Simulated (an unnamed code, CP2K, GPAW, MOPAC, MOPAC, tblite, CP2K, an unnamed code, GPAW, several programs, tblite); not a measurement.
# What cheap methods get right for ZnCu2SnS4

Aim: run ZnCu2SnS4 through methods of unlike cost and see what each gets.

Computed with MOPAC, tblite, CP2K, the unnamed code, GPAW (versions at each run) (no spin polarisation, static lattice; gaps from single points on the cell relaxed beforehand with r²SCAN, unless a step's input says otherwise).

## (1) Starting point

It takes space group I-4 (No. 82, tetragonal). The conventional cell has a = 5.414 Å, b = 5.414 Å, c = 10.822 Å, α = 90.00°, β = 90.00°, γ = 90.00°. Zn (site symmetry -4) is surrounded by 4 S at 2.34 Å. Cu (site symmetry -4) is surrounded by 4 S at 2.30 Å. Around Sn (site symmetry -4) lie 4 S at 2.44 Å. S (site symmetry 1) is surrounded by 2 Cu at 2.30 Å and 1 Zn at 2.34 Å and 1 Sn at 2.44 Å.

As a file:

```
CELL_PARAMETERS angstrom
-2.70702 2.70702 5.41110
2.70702 -2.70702 5.41110
2.70702 2.70702 -5.41110
ATOMIC_POSITIONS crystal
Zn 0.25000 0.75000 0.50000
Cu 0.00000 0.00000 0.00000
Cu 0.75000 0.25000 0.50000
Sn 0.50000 0.50000 0.00000
S 0.37130 0.89343 0.00646
S 0.10657 0.11304 0.47788
S 0.88696 0.36484 0.99354
S 0.63516 0.62870 0.52212
```

## (2) PM7 (semi-empirical, MOPAC 23.2.5)

The gap of PM6 and PM7 is a difference of Hartree-Fock-like orbital energies, with no screening; it often comes out too large, and it hangs on the parameters.

Contents of run.mop:

```
PM7 1SCF GRADIENTS AUX(PRECISION=6) THREADS=1
crystal as a cluster of 2x2x1 conventional cells

Zn 2.707024 1 0.000000 1 2.705551 1
Cu 0.000000 1 0.000000 1 0.000000 1
Cu 0.000000 1 2.707024 1 2.705551 1
Sn 0.000000 1 0.000000 1 5.411101 1
S 4.137918 1 1.311127 1 1.397495 1
S 1.311127 1 1.276130 1 9.424707 1
S 9.397202 1 1.395897 1 6.808596 1
S 1.395897 1 1.430894 1 4.013606 1
Zn 8.121072 1 0.000000 1 2.705551 1
Cu 5.414048 1 0.000000 1 0.000000 1
Cu 5.414048 1 2.707024 1 2.705551 1
Sn 5.414048 1 0.000000 1 5.411101 1
S 9.551966 1 1.311127 1 1.397495 1
S 6.725175 1 1.276130 1 9.424707 1
S 3.983154 1 1.395897 1 6.808596 1
S 6.809945 1 1.430894 1 4.013606 1
Zn 2.707024 1 5.414048 1 2.705551 1
Cu 0.000000 1 5.414048 1 0.000000 1
Cu 0.000000 1 8.121072 1 2.705551 1
Sn 0.000000 1 5.414048 1 5.411101 1
S 4.137918 1 6.725175 1 1.397495 1
S 1.311127 1 6.690178 1 9.424707 1
S 9.397202 1 6.809945 1 6.808596 1
S 1.395897 1 6.844942 1 4.013606 1
Zn 5.414048 1 2.707024 1 8.116652 1
Cu 2.707024 1 2.707024 1 5.411101 1
Cu 2.707024 1 5.414048 1 8.116652 1
Sn 2.707024 1 2.707024 1 0.000000 1
S 6.844942 1 4.018151 1 6.808596 1
S 4.018151 1 3.983154 1 4.013606 1
S 1.276130 1 4.102921 1 1.397495 1
S 4.102921 1 4.137918 1 9.424707 1
Zn 8.121072 1 5.414048 1 2.705551 1
Cu 5.414048 1 5.414048 1 0.000000 1
Cu 5.414048 1 8.121072 1 2.705551 1
Sn 5.414048 1 5.414048 1 5.411101 1
S 9.551966 1 6.725175 1 1.397495 1
S 6.725175 1 6.690178 1 9.424707 1
S 3.983154 1 6.809945 1 6.808596 1
S 6.809945 1 6.844942 1 4.013606 1
Zn 0.000000 1 2.707024 1 8.116652 1
Cu 8.121072 1 2.707024 1 5.411101 1
Cu 8.121072 1 5.414048 1 8.116652 1
Sn 8.121072 1 2.707024 1 0.000000 1
S 1.430894 1 4.018151 1 6.808596 1
S 9.432199 1 3.983154 1 4.013606 1
S 6.690178 1 4.102921 1 1.397495 1
S 9.516969 1 4.137918 1 9.424707 1
Zn 5.414048 1 8.121072 1 8.116652 1
Cu 2.707024 1 8.121072 1 5.411101 1
Cu 2.707024 1 0.000000 1 8.116652 1
Sn 2.707024 1 8.121072 1 0.000000 1
S 6.844942 1 9.432199 1 6.808596 1
S 4.018151 1 9.397202 1 4.013606 1
S 1.276130 1 9.516969 1 1.397495 1
S 4.102921 1 9.551966 1 9.424707 1
Zn 0.000000 1 8.121072 1 8.116652 1
Cu 8.121072 1 8.121072 1 5.411101 1
Cu 8.121072 1 0.000000 1 8.116652 1
Sn 8.121072 1 8.121072 1 0.000000 1
S 1.430894 1 9.432199 1 6.808596 1
S 9.432199 1 9.397202 1 4.013606 1
S 6.690178 1 9.516969 1 1.397495 1
S 9.516969 1 9.551966 1 9.424707 1
Tv 10.828096 1 0.000000 1 0.000000 1
Tv 0.000000 1 10.828096 1 0.000000 1
Tv 0.000000 1 0.000000 1 10.822202 1
```

Run with:

```console
$ mopac run.mop
```

Standard output (excerpt; [...] marks lines left out):

```text
[...]
           Empirical Formula: Zn8 Cu16 Sn8 S32  =    64 atoms
[...]
     SCF FIELD WAS ACHIEVED
[...]
                                                       MOPAC v23.2.5 Linux
          FINAL HEAT OF FORMATION =       -280.41404 KCAL/MOL =   -1173.25233 KJ/MOL
          H.o.F. per unit cell    =        -35.05175 KCAL, for 8 unit cells, unit cell = Zn1 Cu2 Sn1 S4
          GRADIENT NORM           =        327.29107          =       40.91138 PER ATOM
          IONIZATION POTENTIAL    =          7.074894 EV
          HOMO LUMO ENERGIES (EV) =         -7.075 -2.327
          NO. OF FILLED LEVELS    =        208
          MOLECULAR WEIGHT        =       3515.2160         POINT GROUP:  C1
          VOLUME OF UNIT CELL     =       1268.878 CUBIC ANGSTROMS
          DENSITY                 =          4.600 GRAMS/CC
                              A   =         10.828 ANGSTROMS
                              B   =         10.828 ANGSTROMS
                              C   =         10.822 ANGSTROMS
[...]
                             CARTESIAN COORDINATES
   1   Zn        2.707024000     0.000000000     2.705551000
   2   Cu        0.000000000     0.000000000     0.000000000
   3   Cu        0.000000000     2.707024000     2.705551000
   4   Sn        0.000000000     0.000000000     5.411101000
   5    S        4.137918000     1.311127000     1.397495000
   6    S        1.311127000     1.276130000     9.424707000
   7    S        9.397202000     1.395897000     6.808596000
   8    S        1.395897000     1.430894000     4.013606000
   9   Zn        8.121072000     0.000000000     2.705551000
  10   Cu        5.414048000     0.000000000     0.000000000
  11   Cu        5.414048000     2.707024000     2.705551000
  12   Sn        5.414048000     0.000000000     5.411101000
  13    S        9.551966000     1.311127000     1.397495000
[...]
              NET ATOMIC CHARGES AND DIPOLE CONTRIBUTIONS
  ATOM NO.   TYPE          CHARGE      No. of ELECS.   s-Pop       p-Pop       d-Pop
    1         Zn           0.770128        1.2299     0.87291     0.35696
    2         Cu           0.528660       10.4713     0.44151     0.10502     9.92481
    3         Cu           0.484735       10.5153     0.45021     0.10843     9.95662
    4         Sn           1.126095        2.8739     0.82704     2.04686
    5          S          -0.726980        6.7270     1.84655     4.68781     0.19262
    6          S          -0.731757        6.7318     1.84640     4.68978     0.19558
    7          S          -0.727105        6.7271     1.84655     4.68783     0.19273
    8          S          -0.723710        6.7237     1.84666     4.68648     0.19057
    9         Zn           0.770129        1.2299     0.87291     0.35696
   10         Cu           0.528655       10.4713     0.44152     0.10502     9.92481
   11         Cu           0.484720       10.5153     0.45022     0.10843     9.95663
   12         Sn           1.126092        2.8739     0.82705     2.04686
[...]
 * JOB ENDED NORMALLY *
[...]
```

Gap 4.75 eV. The 64 atoms of the cluster fold only a few k-points onto the zone centre, so gap and energy may not be converged in the cluster's size.

## (3) GFN1-xTB (tight binding, tblite 0.8.0)

Contents of run.py:

```python
import json
from ase import Atoms
from ase.build import make_supercell
from ase.units import Bohr, GPa, Hartree
from tblite.interface import Calculator

atoms = Atoms(['Zn', 'Cu', 'Cu', 'Sn', 'S', 'S', 'S', 'S'],
              cell=[[-2.70702396, 2.70702396, 5.41110102], [2.70702396, -2.70702396, 5.41110102], [2.70702396, 2.70702396, -5.41110102]],
              scaled_positions=[[0.25, 0.75, 0.5], [0.0, 0.0, 0.0], [0.75, 0.25, 0.5], [0.5, 0.5, 0.0], [0.371303528, 0.893425079, 1.006464143], [0.106574921, 0.113039065, 0.477878449], [0.886960935, 0.364839385, -0.006464143], [0.635160615, 0.628696472, 0.522121551]],
              pbc=True)
cluster = make_supercell(atoms, [[0, 2, 2], [2, 0, 2], [1, 1, 0]])
calc = Calculator('GFN1-xTB', cluster.numbers, cluster.positions / Bohr, lattice=cluster.cell[:] / Bohr, periodic=cluster.pbc)
calc.set('temperature', 0.02 / Hartree)
calc.set('max-iter', 150)
res = calc.singlepoint()
levels = res.get('orbital-energies') * Hartree
nv = round(res.get('orbital-occupations').sum() / 2)
cells = len(cluster) // len(atoms)
out = {'energy_per_cell': res.get('energy') * Hartree / cells, 'homo': levels[nv - 1], 'lumo': levels[nv],
       'stress': (-res.get('virial') * Hartree / cluster.get_volume() / GPa).tolist(), 'charges': res.get('charges')[:len(atoms)].tolist(), 'electrons': 2 * nv / cells}
json.dump(out, open('results.json', 'w'))
for key, value in out.items():
    print(key, value)
```

Run with:

```console
$ python run.py
```

Standard output:

```text
------------------------------------------------------------
  cycle        total energy    energy error   density error
------------------------------------------------------------
      1     -219.8490771754  -2.1961285E+02   6.9256350E-01
      2     -220.5818572278  -7.3278005E-01   3.8510765E-01
      3     -220.5609752824   2.0881945E-02   1.7252399E-01
      4     -220.6857698138  -1.2479453E-01   1.4430904E-02
      5     -220.6818677770   3.9020367E-03   1.8049739E-02
      6     -220.6885596978  -6.6919207E-03   4.9163612E-03
      7     -220.6890668830  -5.0718525E-04   1.0827053E-03
      8     -220.6890761810  -9.2979696E-06   9.3192307E-04
      9     -220.6890958899  -1.9708960E-05   3.8849743E-05
     10     -220.6890959124  -2.2502547E-08   1.4411533E-05
------------------------------------------------------------

energy_per_cell -750.6570225302386
homo -10.20430029665525
lumo -10.201988120450933
stress [[3.8239446770154926, 2.224034738399485e-06, -7.273486547311722e-07], [2.2240347384100095e-06, 3.823944147181346, 4.595446017249468e-07], [-7.273486539332308e-07, 4.595446016542426e-07, 4.117782286246857]]
charges [0.4169446545704759, -0.09047348104515229, -0.08529698379830963, 0.3588825170551915, -0.1500327970373113, -0.15005156578301038, -0.15000378553692492, -0.14998387030098953]
electrons 52.0
```

No gap; pressure 3.9 GPa. The 64 atoms of the cluster fold only a few k-points onto the zone centre, so gap and energy may not be converged in the cluster's size.

Further single points at scaled volumes (the reference cell, shape and fractional coordinates held; logs not shown):

```csv
volume (Å³/atom),"energy (meV/atom, from the lowest)"
17.45,166.3
18.64,62.1
19.83,11.0
21.02,0.0
22.21,18.9
```

A third-order Birch-Murnaghan fit gives V₀ = 20.81 Å³ an atom and B₀ = 74 GPa, with shape and fractional coordinates held.

## (4) GFN2-xTB (tight binding, tblite 0.8.0)

Contents of run.py:

```python
import json
from ase import Atoms
from ase.build import make_supercell
from ase.units import Bohr, GPa, Hartree
from tblite.interface import Calculator

atoms = Atoms(['Zn', 'Cu', 'Cu', 'Sn', 'S', 'S', 'S', 'S'],
              cell=[[-2.70702396, 2.70702396, 5.41110102], [2.70702396, -2.70702396, 5.41110102], [2.70702396, 2.70702396, -5.41110102]],
              scaled_positions=[[0.25, 0.75, 0.5], [0.0, 0.0, 0.0], [0.75, 0.25, 0.5], [0.5, 0.5, 0.0], [0.371303528, 0.893425079, 1.006464143], [0.106574921, 0.113039065, 0.477878449], [0.886960935, 0.364839385, -0.006464143], [0.635160615, 0.628696472, 0.522121551]],
              pbc=True)
cluster = make_supercell(atoms, [[0, 2, 2], [2, 0, 2], [1, 1, 0]])
calc = Calculator('GFN2-xTB', cluster.numbers, cluster.positions / Bohr, lattice=cluster.cell[:] / Bohr, periodic=cluster.pbc)
calc.set('temperature', 0.02 / Hartree)
calc.set('max-iter', 150)
res = calc.singlepoint()
levels = res.get('orbital-energies') * Hartree
nv = round(res.get('orbital-occupations').sum() / 2)
cells = len(cluster) // len(atoms)
out = {'energy_per_cell': res.get('energy') * Hartree / cells, 'homo': levels[nv - 1], 'lumo': levels[nv],
       'stress': (-res.get('virial') * Hartree / cluster.get_volume() / GPa).tolist(), 'charges': res.get('charges')[:len(atoms)].tolist(), 'electrons': 2 * nv / cells}
json.dump(out, open('results.json', 'w'))
for key, value in out.items():
    print(key, value)
```

Run with:

```console
$ python run.py
```

Standard output:

```text
------------------------------------------------------------
  cycle        total energy    energy error   density error
------------------------------------------------------------
      1     -180.3931700782  -1.8077732E+02   3.8714180E-01
      2     -100.1207062238   8.0272464E+01   7.2411763E-01
      3     -166.8002897792  -6.6679584E+01   7.1897003E-01
      4     -166.4457021097   3.5458767E-01   6.0962496E-01
      5     -184.3558546609  -1.7910153E+01   4.3156164E-01
      6     -185.9246627996  -1.5688081E+00   3.2979438E-01
      7     -187.3136410013  -1.3889782E+00   2.4892458E-01
      8     -189.4647841558  -2.1511432E+00   1.5926679E-01
      9     -190.5952698051  -1.1304856E+00   5.8849389E-02
     10     -190.6495605429  -5.4290738E-02   3.2592816E-02
     11     -190.6603259481  -1.0765405E-02   2.0570827E-02
     12     -190.6651868160  -4.8608680E-03   9.7241405E-03
     13     -190.6678387919  -2.6519759E-03   5.3050891E-03
     14     -190.6677257508   1.1304113E-04   4.9604521E-03
     15     -190.6683721887  -6.4643794E-04   3.6614188E-03
     16     -190.6688013009  -4.2911215E-04   2.3348258E-03
     17     -190.6689928472  -1.9154630E-04   1.5932129E-03
     18     -190.6691484225  -1.5557535E-04   7.6991541E-04
     19     -190.6691434525   4.9700579E-06   6.0901593E-04
     20     -190.6691439359  -4.8344316E-07   6.4132836E-04
     21     -190.6691405964   3.3395105E-06   6.5961034E-04
     22     -190.6691589631  -1.8366662E-05   3.6695609E-04
     23     -190.6691627889  -3.8258245E-06   2.2398857E-04
     24     -190.6691630238  -2.3491825E-07   1.4186336E-04
     25     -190.6691646171  -1.5932937E-06   9.3762591E-05
     26     -190.6691644937   1.2339544E-07   9.8504815E-05
     27     -190.6691648324  -3.3875281E-07   8.4660735E-05
[... 6 lines of this table left out ...]
     34     -190.6691649214  -2.3466924E-08   4.9213839E-05
     35     -190.6691649228  -1.4425439E-09   4.3256162E-05
     36     -190.6691649348  -1.1973697E-08   3.6754555E-05
     37     -190.6691649450  -1.0228518E-08   2.8608091E-05
     38     -190.6691649628  -1.7721533E-08   2.7763319E-05
     39     -190.6691649822  -1.9473077E-08   2.2779847E-05
     40     -190.6691649836  -1.3658337E-09   2.1374365E-05
     41     -190.6691649803   3.2823948E-09   2.5571372E-05
     42     -190.6691649749   5.3869087E-09   2.2102518E-05
     43     -190.6691649467   2.8235206E-08   2.8943850E-05
     44     -190.6691649335   1.3188497E-08   3.7469222E-05
     45     -190.6691649801  -4.6550809E-08   2.0324880E-05
     46     -190.6691649877  -7.6753395E-09   1.4656777E-05
------------------------------------------------------------

energy_per_cell -648.5465314281553
homo -9.480938133631112
lumo -9.480937420576813
stress [[3.396597313812425, -1.402840108771526e-05, -8.393060922507474e-06], [-1.4028401087736908e-05, 3.3966011039538384, -5.0267929563085844e-06], [-8.39306092244242e-06, -5.026792956393871e-06, 3.9033397757720683]]
charges [0.1921536947049649, 0.3406222455176102, 0.30516865658227105, 0.3809593067937743, -0.3047758336210161, -0.30478065777466384, -0.30472917621284773, -0.3047778242476054]
electrons 52.0
```

No gap; pressure 3.6 GPa. The 64 atoms of the cluster fold only a few k-points onto the zone centre, so gap and energy may not be converged in the cluster's size.

Further single points at scaled volumes (the reference cell, shape and fractional coordinates held; logs not shown):

```csv
volume (Å³/atom),"energy (meV/atom, from the lowest)"
17.45,128.7
18.64,54.3
19.83,13.2
21.02,0.0
22.21,8.5
```

A third-order Birch-Murnaghan fit gives V₀ = 21.11 Å³ an atom and B₀ = 52 GPa, with shape and fractional coordinates held.

## (5) PBE/DZVP (small basis, CP2K 2026.2)

A small atomic basis brings errors of its own in gap and pressure, and the grid adds noise to the pressure.

Contents of run.inp:

```
&GLOBAL
 PROJECT run
 RUN_TYPE ENERGY_FORCE
 PRINT_LEVEL LOW
&END GLOBAL
&FORCE_EVAL
 METHOD QS
 STRESS_TENSOR ANALYTICAL
 &DFT
  BASIS_SET_FILE_NAME BASIS_MOLOPT
  POTENTIAL_FILE_NAME GTH_POTENTIALS
  &QS
   EXTRAPOLATION USE_GUESS
  &END QS
  &MGRID
   CUTOFF 500
   REL_CUTOFF 50
  &END MGRID
  &XC
   &XC_FUNCTIONAL PBE
   &END XC_FUNCTIONAL
  &END XC
  &KPOINTS
   SCHEME MONKHORST-PACK 5 5 5
   SYMMETRY F
   FULL_GRID F
  &END KPOINTS
  &SCF
   ADDED_MOS 14
   EPS_SCF 1e-6
   MAX_SCF 80
   &DIAGONALIZATION
   &END DIAGONALIZATION
   &MIXING
    METHOD BROYDEN_MIXING
    ALPHA 0.3
   &END MIXING
   &SMEAR
    METHOD FERMI_DIRAC
    ELECTRONIC_TEMPERATURE [K] 232
   &END SMEAR
   &PRINT
    &ITERATION_INFO
    &END ITERATION_INFO
   &END PRINT
  &END SCF
  &PRINT
   &BAND_STRUCTURE
    FILE_NAME bands.bs
    ADDED_MOS 6
    &KPOINT_SET
     UNITS B_VECTOR
     SPECIAL_POINT 0.00000000 0.00000000 0.00000000
     NPOINTS 0
    &END KPOINT_SET
    &KPOINT_SET
     UNITS B_VECTOR
     SPECIAL_POINT 0.00000000 0.00000000 0.50000000
     NPOINTS 0
    &END KPOINT_SET
    &KPOINT_SET
     UNITS B_VECTOR
     SPECIAL_POINT 0.25000000 0.25000000 0.25000000
     NPOINTS 0
    &END KPOINT_SET
    &KPOINT_SET
     UNITS B_VECTOR
     SPECIAL_POINT 0.00000000 0.50000000 0.00000000
     NPOINTS 0
    &END KPOINT_SET
    &KPOINT_SET
     UNITS B_VECTOR
     SPECIAL_POINT 0.50000000 0.50000000 -0.50000000
     NPOINTS 0
    &END KPOINT_SET
    &KPOINT_SET
     UNITS B_VECTOR
     SPECIAL_POINT 0.31256809 0.68743191 -0.31256809
     NPOINTS 0
    &END KPOINT_SET
    &KPOINT_SET
     UNITS B_VECTOR
     SPECIAL_POINT -0.31256809 0.31256809 0.31256809
     NPOINTS 0
    &END KPOINT_SET
    &KPOINT_SET
     UNITS B_VECTOR
     SPECIAL_POINT -0.12513619 0.12513619 0.50000000
     NPOINTS 0
    &END KPOINT_SET
    &KPOINT_SET
     UNITS B_VECTOR
     SPECIAL_POINT 0.50000000 0.50000000 -0.12513619
     NPOINTS 0
    &END KPOINT_SET
    &KPOINT_SET
     UNITS B_VECTOR
     SPECIAL_POINT 0.25000000 0.00000000 0.00000000
     NPOINTS 0
    &END KPOINT_SET
    &KPOINT_SET
     UNITS B_VECTOR
     SPECIAL_POINT 0.00000000 0.25000000 0.00000000
     NPOINTS 0
    &END KPOINT_SET
    &KPOINT_SET
     UNITS B_VECTOR
     SPECIAL_POINT 0.00000000 0.00000000 0.25000000
     NPOINTS 0
    &END KPOINT_SET
    &KPOINT_SET
     UNITS B_VECTOR
     SPECIAL_POINT 0.25000000 0.25000000 0.00000000
     NPOINTS 0
    &END KPOINT_SET
    &KPOINT_SET
     UNITS B_VECTOR
     SPECIAL_POINT 0.25000000 0.00000000 0.25000000
     NPOINTS 0
    &END KPOINT_SET
    &KPOINT_SET
     UNITS B_VECTOR
     SPECIAL_POINT 0.00000000 0.25000000 0.25000000
     NPOINTS 0
    &END KPOINT_SET
   &END BAND_STRUCTURE
  &END PRINT
 &END DFT
 &SUBSYS
  &CELL
   A 6.62842150 0.00000000 0.00000000
   B 2.20626537 6.25046916 0.00000000
   C -4.41734343 -3.12523458 3.82830999
  &END CELL
  &COORD
   SCALED
   Zn 0.25000000 0.75000000 0.50000000
   Cu 0.00000000 -0.00000000 0.00000000
   Cu 0.75000000 0.25000000 0.50000000
   Sn 0.50000000 0.50000000 0.00000000
   S 0.37130353 0.89342508 1.00646414
   S 0.10657492 0.11303906 0.47787845
   S 0.88696094 0.36483938 -0.00646414
   S 0.63516062 0.62869647 0.52212155
  &END COORD
  &KIND Zn
   BASIS_SET DZVP-MOLOPT-SR-GTH
   POTENTIAL GTH-PBE
  &END KIND
  &KIND Cu
   BASIS_SET DZVP-MOLOPT-SR-GTH
   POTENTIAL GTH-PBE
  &END KIND
  &KIND Sn
   BASIS_SET DZVP-MOLOPT-SR-GTH
   POTENTIAL GTH-PBE
  &END KIND
  &KIND S
   BASIS_SET DZVP-MOLOPT-SR-GTH
   POTENTIAL GTH-PBE
  &END KIND
 &END SUBSYS
 &PRINT
  &STRESS_TENSOR
  &END STRESS_TENSOR
  &FORCES
  &END FORCES
 &END PRINT
&END FORCE_EVAL
```

Run with:

```console
$ cp2k.psmp -i run.inp
```

Standard output (excerpt; [...] marks lines left out):

```text
[...]
 CP2K| version string:                                       CP2K version 2026.2
[...]
                             - Atoms:                                          8
[...]
                             - Spherical basis functions:                    140
[...]
 Number of electrons:                                                         62
[...]
     1 NoMix/Diag. 0.30E+00     1.51255269      -201.4737031229 -2.01E+02
[...]
    16 Broy./Diag. 0.30E+00     0.00000031      -201.2412911983 -1.69E-05
  *** SCF run converged in    16 steps ***
[...]
  Overlap energy of the core charge distribution:               0.00000002503594
  Self energy of the core charge distribution:               -312.63441303254916
  Core Hamiltonian energy:                                     92.60109344246254
  Hartree energy:                                              53.52967525651257
  Exchange-correlation energy:                                -34.73764592905616
  Electronic entropic energy:                                  -0.00000096071205
  Fermi energy:                                                 0.17388412017099
  Total energy:                                              -201.24129119830374
  Total energy (extrapolated to T->0):                       -201.24129071794772
[...]
 ENERGY| Total FORCE_EVAL ( QS ) energy [hartree]           -201.241302236447723
 FORCES| Atomic forces [hartree/bohr]
 FORCES|   Atom     x               y               z               |f|
 FORCES|      1  6.44496840E-07 -2.41745972E-06 -1.09045481E-05   1.11878799E-05
 FORCES|      2 -3.58486949E-06  2.28638919E-06  6.96568850E-08   4.25249537E-06
 FORCES|      3 -7.69279726E-07  1.02840079E-06  3.36701965E-07   1.32769262E-06
 FORCES|      4  1.15209283E-06 -5.07108622E-06 -1.74558213E-06   5.48546172E-06
 FORCES|      5 -2.28933557E-04  4.37564808E-03  6.73940214E-04   4.43315938E-03
 FORCES|      6 -2.29649587E-03 -8.02901117E-04 -3.70167899E-03   4.42955651E-03
 FORCES|      7  4.04884200E-03 -1.67335350E-03 -6.69856416E-04   4.43192296E-03
 FORCES|      8 -1.52266520E-03 -1.89792101E-03  3.70726979E-03   4.43446308E-03
 FORCES| Sum    -1.81018789E-06 -2.70130672E-06 -2.56917049E-06
 FORCES| Total atomic force                                       4.14420984E-06
[...]
```

It took 50 s on 2 threads of Arm Neoverse V2, shared host; peak memory 0.74 GiB.

Gap 0.20 eV; pressure 3.2 GPa.

Further single points at scaled volumes (the reference cell, shape and fractional coordinates held; logs not shown):

```csv
volume (Å³/atom),"energy (meV/atom, from the lowest)"
17.45,147.3
18.64,51.5
19.83,7.2
21.02,0.0
22.21,18.5
```

A third-order Birch-Murnaghan fit gives V₀ = 20.70 Å³ an atom and B₀ = 66 GPa, with shape and fractional coordinates held.

[end of part 1 of 2]
